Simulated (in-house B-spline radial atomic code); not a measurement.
# Cm⁴²⁺: ionisation energy by several methods

Aim: the ionisation energy of Cm⁴²⁺ by several methods, each as the difference of two self-consistent energies (Cm⁴²⁺ and the next ion, [Kr] 4d10 4f7).

Method: scalar-relativistic (X2C), several functionals, spin-polarised; spherical all-electron atom at the radial basis limit. Code: in-house B-spline radial atomic code version 1.

### Step 1. The system

| Property | Result |
| --- | --- |
| element | curium (Z = 96) |
| charge | +42 |
| electrons | 54 |
| configuration | [Kr] 4d10 4f8 |
| nucleus | Fermi, rms radius 5.815 fm |

The outer shells:

[Kr] 4d10 4f8
```
[Kr] core
4d [↑↓][↑↓][↑↓][↑↓][↑↓]
4f [↑↓][↑ ][↑ ][↑ ][↑ ][↑ ][↑ ]
```

Where spins are not typed, each open shell is filled with up spins first.

### Step 2. exchange-only LDA

Input settings:

```ini
Z = 96
electrons = 54.0
configuration = [Kr] 4d10 4f8
hamiltonian = x2c
method = lda,
spin_polarised = True
nucleus = fermi
rms_radius = 5.815319278795736
mass_number = 247
atomic_mass = 247.070352678
speed_of_light = 137.035999084
```

Main fields of the result record, rounded:

```text
status: converged
scf [iteration, energy, orbital gradient]:
  - [1, -30036.66766, 5.8]
  - [2, -30164.6296033, 2.13]
  - [3, -30179.854802, 0.73]
  - [4, -30181.6251464, 0.245]
  - [5, -30181.8107921, 0.0827]
  - [6, -30181.8384551, 0.00258]
  - [7, -30181.8384717, 1.49e-05]
  - [8, -30181.8384717, 6.04e-07]
energy [hartree]: {"total": -30181.8384717, "kinetic": 38083.6621392, "nuclear": -75482.3961207, "coulomb": 7650.59934895, "xc": -433.703839114}
orbitals [hartree, bohr; first row names the columns]:
  - ["name", "occ", "eps", "<r>", "<r^2>", "<1/r>", "r_max"]
  - ["1s up", 1.0, -4765.2571, 0.011846, 0.00020461, 155.19, 0.0064162]
  - ["1s down", 1.0, -4765.2581, 0.011846, 0.00020461, 155.19, 0.0064162]
  - ["2s up", 1.0, -955.19042, 0.052661, 0.0033625, 37.411, 0.044986]
  - ["2s down", 1.0, -955.1682, 0.052659, 0.0033621, 37.413, 0.044986]
  - ["2p up", 3.0, -800.22702, 0.049722, 0.0030511, 26.265, 0.038139]
  - ["2p down", 3.0, -800.20707, 0.049719, 0.0030506, 26.266, 0.038138]
  - ["3s up", 1.0, -289.35888, 0.13764, 0.021842, 13.134, 0.12836]
  - ["3s down", 1.0, -288.99369, 0.13754, 0.021811, 13.148, 0.12829]
  - ["3p up", 3.0, -246.46072, 0.14197, 0.0235, 10.231, 0.1312]
  - ["3p down", 3.0, -246.07649, 0.14184, 0.023459, 10.243, 0.13111]
  - ["3d up", 5.0, -208.75312, 0.13038, 0.019844, 9.1742, 0.10773]
  - ["3d down", 5.0, -208.44392, 0.13022, 0.019794, 9.1843, 0.10763]
  - ["4s up", 1.0, -116.22147, 0.28979, 0.094845, 5.7246, 0.28083]
  - ["4s down", 1.0, -115.71183, 0.29011, 0.095046, 5.7132, 0.28093]
  - ["4p up", 3.0, -101.4704, 0.30848, 0.10803, 4.7144, 0.29837]
  - ["4p down", 3.0, -100.99561, 0.30892, 0.10832, 4.704, 0.29854]
  - ["4d up", 5.0, -86.945563, 0.3141, 0.11309, 4.238, 0.29863]
  - ["4d down", 5.0, -86.478573, 0.31473, 0.11353, 4.227, 0.29888]
  - ["4f up", 7.0, -73.221493, 0.29489, 0.099251, 3.9343, 0.24976]
  - ["4f down", 1.0, -72.679116, 0.29572, 0.099866, 3.9262, 0.25018]
sum_r [bohr^k]: {"-1": 835.7737, "1": 10.79322, "2": 3.174831}
radius_at_0.001 [bohr]: 0.9481
radius_enclosing [bohr]: {"0.5": 0.1708, "0.9": 0.3851, "0.99": 0.5531}
slater [hartree]:
  F0(4d up,4d up): 2.8566
  F2(4d up,4d up): 1.4507
  F4(4d up,4d up): 0.98497
  F0(4d up,4d down): 2.8538
  F2(4d up,4d down): 1.4497
  F4(4d up,4d down): 0.98424
  F0(4d up,4f up): 2.9286
  F2(4d up,4f up): 1.4563
  F4(4d up,4f up): 0.94508
  G1(4d up,4f up): 1.5009
  G3(4d up,4f up): 1.0329
  G5(4d up,4f up): 0.75805
  F0(4d up,4f down): 2.9251
  F2(4d up,4f down): 1.4546
  F4(4d up,4f down): 0.94404
  F0(4d down,4d down): 2.8509
  F2(4d down,4d down): 1.4487
  F4(4d down,4d down): 0.98353
  F0(4d down,4f up): 2.9256
  F2(4d down,4f up): 1.455
  F4(4d down,4f up): 0.9442
  F0(4d down,4f down): 2.9221
  F2(4d down,4f down): 1.4533
  F4(4d down,4f down): 0.94317
  G1(4d down,4f down): 1.5014
  G3(4d down,4f down): 1.032
  G5(4d down,4f down): 0.75696
  F0(4f up,4f up): 3.0669
  F2(4f up,4f up): 1.6321
  F4(4f up,4f up): 1.0671
  F6(4f up,4f up): 0.78137
  F0(4f up,4f down): 3.0626
  F2(4f up,4f down): 1.6289
  F4(4f up,4f down): 1.0647
  F6(4f up,4f down): 0.77954
  F0(4f down,4f down): 3.0584
  F2(4f down,4f down): 1.6257
  F4(4f down,4f down): 1.0623
  F6(4f down,4f down): 0.77774
ionisation_energy [hartree]: 74.0303077
```

It took 0.24 s on 1 thread, shared host.

The run also solves the next ion with the same method; the record keeps the difference, ionisation_energy. radius_at_0.001 is where the density falls to 0.001 electrons per bohr³.

Radial density 4πr²n(r) and radial functions P(r) = rR(r):

```
r (bohr)      4πr²n  4d down  4f down
 0.00108      50.82   0.0001   0.0000
 0.00155      71.12   0.0003   0.0000
 0.00223      95.87   0.0008   0.0000
 0.00321      122.2   0.0019   0.0000
 0.00463      143.9   0.0049   0.0000
 0.00667      152.0   0.0122   0.0001
 0.00960      141.8   0.0302   0.0005
  0.0138      124.3   0.0724   0.0019
  0.0199      129.1   0.1666   0.0066
  0.0287      168.6   0.3556   0.0224
  0.0413      189.9   0.6744   0.0701
  0.0595      157.4   1.0738   0.1999
  0.0857      160.7   1.2689   0.4968
   0.123      175.8   0.7661   1.0215
   0.178      108.6  -0.6201   1.6680
   0.256      111.1  -1.8783   1.9624
   0.369      75.70  -1.7765   1.5218
   0.531      12.07  -0.7448   0.6713
   0.765     0.2980  -0.1152   0.1295
    1.10  0.0006554  -0.0046   0.0076
```

Clear maxima of the radial density (full grid of the record): 0.0067, 0.041, 0.10, 0.26 bohr.

### Step 3. revTPSS

Changes to the settings of step 2:

```diff
@@ -4,3 +4,3 @@
 hamiltonian = x2c
-method = lda,
+method = revtpss,revtpss
 spin_polarised = True
```

Results of the run:

```text
status: converged
scf [iteration, energy, orbital gradient]:
  - [1, -30203.6124552, 0.156]
  - [2, -30203.6168958, 0.00213]
  - [3, -30203.6169037, 0.000845]
  - [4, -30203.6169046, 0.000358]
  - [5, -30203.6169048, 5.93e-05]
  - [6, -30203.6169048, 8.19e-06]
  - [7, -30203.6169048, 4.05e-06]
  - [8, -30203.6169048, 1.47e-06]
  - [9, -30203.6169048, 2.86e-07]
energy [hartree]: {"total": -30203.6169048, "kinetic": 38121.4902212, "nuclear": -75521.5343679, "coulomb": 7652.08918298, "xc": -455.661941101}
orbitals [hartree, bohr; first row names the columns]:
  - ["name", "occ", "eps", "<r>"]
  - ["1s up", 1.0, -4771.9547, 0.011832]
  - ["1s down", 1.0, -4771.9557, 0.011832]
  - ["2s up", 1.0, -956.36941, 0.052614]
  - ["2s down", 1.0, -956.35925, 0.052612]
  - ["2p up", 3.0, -800.55089, 0.049714]
  - ["2p down", 3.0, -800.54021, 0.049712]
  - ["3s up", 1.0, -289.78913, 0.13751]
  - ["3s down", 1.0, -289.48743, 0.13738]
  - ["3p up", 3.0, -246.64843, 0.14192]
  - ["3p down", 3.0, -246.30463, 0.14176]
  - ["3d up", 5.0, -208.86092, 0.13038]
  - ["3d down", 5.0, -208.57525, 0.1302]
  - ["4s up", 1.0, -116.5225, 0.28972]
  - ["4s down", 1.0, -116.02637, 0.2901]
  - ["4p up", 3.0, -101.6955, 0.30835]
  - ["4p down", 3.0, -101.23467, 0.30882]
  - ["4d up", 5.0, -87.097264, 0.31397]
  - ["4d down", 5.0, -86.62689, 0.31466]
  - ["4f up", 7.0, -73.313698, 0.29482]
  - ["4f down", 1.0, -72.741924, 0.29577]
sum_r [bohr^k]: {"-1": 836.2865, "1": 10.78999, "2": 3.172149}
ionisation_energy [hartree]: 74.0874376
```

Wall time 0.46 s (1 thread, shared host).

Meta-GGA runs start from a PBE run whose iterations are not counted.

### Step 4. OLYP

Changes to the settings of step 3:

```diff
@@ -4,3 +4,3 @@
 hamiltonian = x2c
-method = revtpss,revtpss
+method = optx,lyp
 spin_polarised = True
```

Results of the run:

```text
status: converged
scf [iteration, energy, orbital gradient]:
  - [1, -30068.6188427, 5.78]
  - [2, -30198.6118578, 2.1]
  - [3, -30213.4278512, 0.728]
  - [4, -30215.1758925, 0.249]
  - [5, -30215.3643841, 0.0816]
  - [6, -30215.3911666, 0.00246]
  - [7, -30215.3911812, 1.82e-05]
  - [8, -30215.3911812, 7.35e-07]
energy [hartree]: {"total": -30215.3911812, "kinetic": 38139.59918, "nuclear": -75544.3779066, "coulomb": 7657.02855549, "xc": -467.641010044}
orbitals [hartree, bohr; first row names the columns]:
  - ["name", "occ", "eps", "<r>"]
  - ["1s up", 1.0, -4769.0469, 0.011836]
  - ["1s down", 1.0, -4769.048, 0.011836]
  - ["2s up", 1.0, -956.46202, 0.052623]
  - ["2s down", 1.0, -956.44304, 0.052621]
  - ["2p up", 3.0, -800.95346, 0.049711]
  - ["2p down", 3.0, -800.93664, 0.049708]
  - ["3s up", 1.0, -289.93309, 0.13753]
  - ["3s down", 1.0, -289.55818, 0.1374]
  - ["3p up", 3.0, -246.87882, 0.1419]
  - ["3p down", 3.0, -246.47828, 0.14174]
  - ["3d up", 5.0, -209.16632, 0.13032]
  - ["3d down", 5.0, -208.85057, 0.13013]
  - ["4s up", 1.0, -116.58004, 0.28949]
  - ["4s down", 1.0, -116.05917, 0.28985]
  - ["4p up", 3.0, -101.77376, 0.30811]
  - ["4p down", 3.0, -101.29224, 0.30857]
  - ["4d up", 5.0, -87.226683, 0.31362]
  - ["4d down", 5.0, -86.74614, 0.3143]
  - ["4f up", 7.0, -73.483786, 0.29443]
  - ["4f down", 1.0, -72.90787, 0.29539]
sum_r [bohr^k]: {"-1": 836.5497, "1": 10.7806, "2": 3.166028}
ionisation_energy [hartree]: 74.2565687
```

Wall time 0.24 s (1 thread, shared host).

### Step 5. BLYP

Changes to the settings of step 4:

```diff
@@ -4,3 +4,3 @@
 hamiltonian = x2c
-method = optx,lyp
+method = b88,lyp
 spin_polarised = True
```

Results of the run:

```text
status: converged
scf [iteration, energy, orbital gradient]:
  - [1, -30063.467291, 5.74]
  - [2, -30192.041562, 2.05]
  - [3, -30206.9527667, 0.703]
  - [4, -30208.6985536, 0.236]
  - [5, -30208.8835947, 0.0809]
  - [6, -30208.9106908, 0.00242]
  - [7, -30208.9107064, 1.3e-05]
  - [8, -30208.9107064, 7.93e-07]
energy [hartree]: {"total": -30208.9107064, "kinetic": 38135.2990881, "nuclear": -75535.9980665, "coulomb": 7652.78701283, "xc": -460.998740835}
orbitals [hartree, bohr; first row names the columns]:
  - ["name", "occ", "eps", "<r>"]
  - ["1s up", 1.0, -4770.0732, 0.011834]
  - ["1s down", 1.0, -4770.0742, 0.011834]
  - ["2s up", 1.0, -956.15224, 0.05262]
  - ["2s down", 1.0, -956.13886, 0.052618]
  - ["2p up", 3.0, -800.59414, 0.049707]
  - ["2p down", 3.0, -800.58181, 0.049705]
  - ["3s up", 1.0, -289.68704, 0.13753]
  - ["3s down", 1.0, -289.33778, 0.13742]
  - ["3p up", 3.0, -246.62627, 0.14191]
  - ["3p down", 3.0, -246.25517, 0.14177]
  - ["3d up", 5.0, -208.86932, 0.13035]
  - ["3d down", 5.0, -208.57741, 0.13018]
  - ["4s up", 1.0, -116.40616, 0.28962]
  - ["4s down", 1.0, -115.90834, 0.28996]
  - ["4p up", 3.0, -101.60698, 0.30833]
  - ["4p down", 3.0, -101.14712, 0.30879]
  - ["4d up", 5.0, -87.052391, 0.31401]
  - ["4d down", 5.0, -86.59776, 0.31466]
  - ["4f up", 7.0, -73.306401, 0.2949]
  - ["4f down", 1.0, -72.768837, 0.29577]
sum_r [bohr^k]: {"-1": 836.4716, "1": 10.79023, "2": 3.17293}
ionisation_energy [hartree]: 74.1203211
```

Wall time 0.36 s (1 thread, shared host).

### Step 6. r2SCAN

Changes to the settings of step 5:

```diff
@@ -4,3 +4,3 @@
 hamiltonian = x2c
-method = b88,lyp
+method = r2scan
 spin_polarised = True
```

Results of the run:

```text
status: converged
scf [iteration, energy, orbital gradient]:
  - [1, -30206.5156667, 0.24]
  - [2, -30206.5307594, 0.00274]
  - [3, -30206.5307664, 0.00121]
  - [4, -30206.5307674, 0.000558]
  - [5, -30206.5307676, 4.99e-05]
  - [6, -30206.5307676, 1.36e-05]
  - [7, -30206.5307676, 1.43e-07]
energy [hartree]: {"total": -30206.5307676, "kinetic": 38124.0448816, "nuclear": -75524.468822, "coulomb": 7652.53250894, "xc": -458.639336092}
orbitals [hartree, bohr; first row names the columns]:
  - ["name", "occ", "eps", "<r>"]
  - ["1s up", 1.0, -4774.1576, 0.011837]
  - ["1s down", 1.0, -4774.1587, 0.011837]
  - ["2s up", 1.0, -958.22279, 0.052615]
  - ["2s down", 1.0, -958.21537, 0.052613]
  - ["2p up", 3.0, -802.14947, 0.049717]
  - ["2p down", 3.0, -802.13951, 0.049714]
  - ["3s up", 1.0, -290.83932, 0.13745]
  - ["3s down", 1.0, -290.36198, 0.13729]
  - ["3p up", 3.0, -247.49784, 0.14187]
  - ["3p down", 3.0, -246.99097, 0.14167]
  - ["3d up", 5.0, -209.43534, 0.13042]
  - ["3d down", 5.0, -209.04175, 0.13018]
  - ["4s up", 1.0, -117.04158, 0.28961]
  - ["4s down", 1.0, -116.40341, 0.29021]
  - ["4p up", 3.0, -102.11061, 0.30807]
  - ["4p down", 3.0, -101.52766, 0.30878]
  - ["4d up", 5.0, -87.349421, 0.3138]
  - ["4d down", 5.0, -86.75727, 0.31475]
  - ["4f up", 7.0, -73.425338, 0.29486]
  - ["4f down", 1.0, -72.701051, 0.29604]
sum_r [bohr^k]: {"-1": 836.3051, "1": 10.78875, "2": 3.170761}
ionisation_energy [hartree]: 74.0338104
```

Run time: 0.4 s. Hardware: 1 thread, shared host.

### Step 7. All methods side by side

| method | rung | total energy (hartree) | ΔSCF (eV) | −ε highest (eV) | ΔSCF less tabulated (eV) |
| --- | --- | --- | --- | --- | --- |
| exchange-only LDA | LDA | -30181.8385 | 2014.47 | 1977.70 (4f down) | +34.47 |
| OLYP | GGA | -30215.3912 | 2020.62 | 1983.92 (4f down) | +40.62 |
| BLYP | GGA | -30208.9107 | 2016.92 | 1980.14 (4f down) | +36.92 |
| revTPSS | meta-GGA | -30203.6169 | 2016.02 | 1979.41 (4f down) | +36.02 |
| r2SCAN | meta-GGA | -30206.5308 | 2014.56 | 1978.30 (4f down) | +34.56 |

Tables give 1980 ± 100 eV (tabulated theoretical; NIST Atomic Spectra Database) for the ionisation energy. exchange-only LDA misses by +34.47 eV, the least, and OLYP by +40.62 eV (2.1 %), the most. The table's own uncertainty is as large as these misses, so the order means little. All methods miss on the same side by much the same amount, which points to something that they share. Relativistic terms that these runs lack can be as large as the gaps between close methods, so the nearest may be so by luck. Spin-orbit coupling is left out. Open shells are averaged (over orientations, and over spins where the run is restricted), while tables refer to the lowest levels.

Members of this set that are not shown: 2 used exact exchange with fractional occupations of an open shell, which is unsound here.

Cost against accuracy (CPU time on one thread of a shared host; * marks runs that also wrote radial tables):

| method | CPU time | miss (eV) |
| --- | --- | --- |
| exchange-only LDA* | 0.24 s | +34.47 |
| OLYP | 0.24 s | +40.62 |
| BLYP | 0.36 s | +36.92 |
| r2SCAN | 0.4 s | +34.56 |
| revTPSS | 0.46 s | +36.02 |
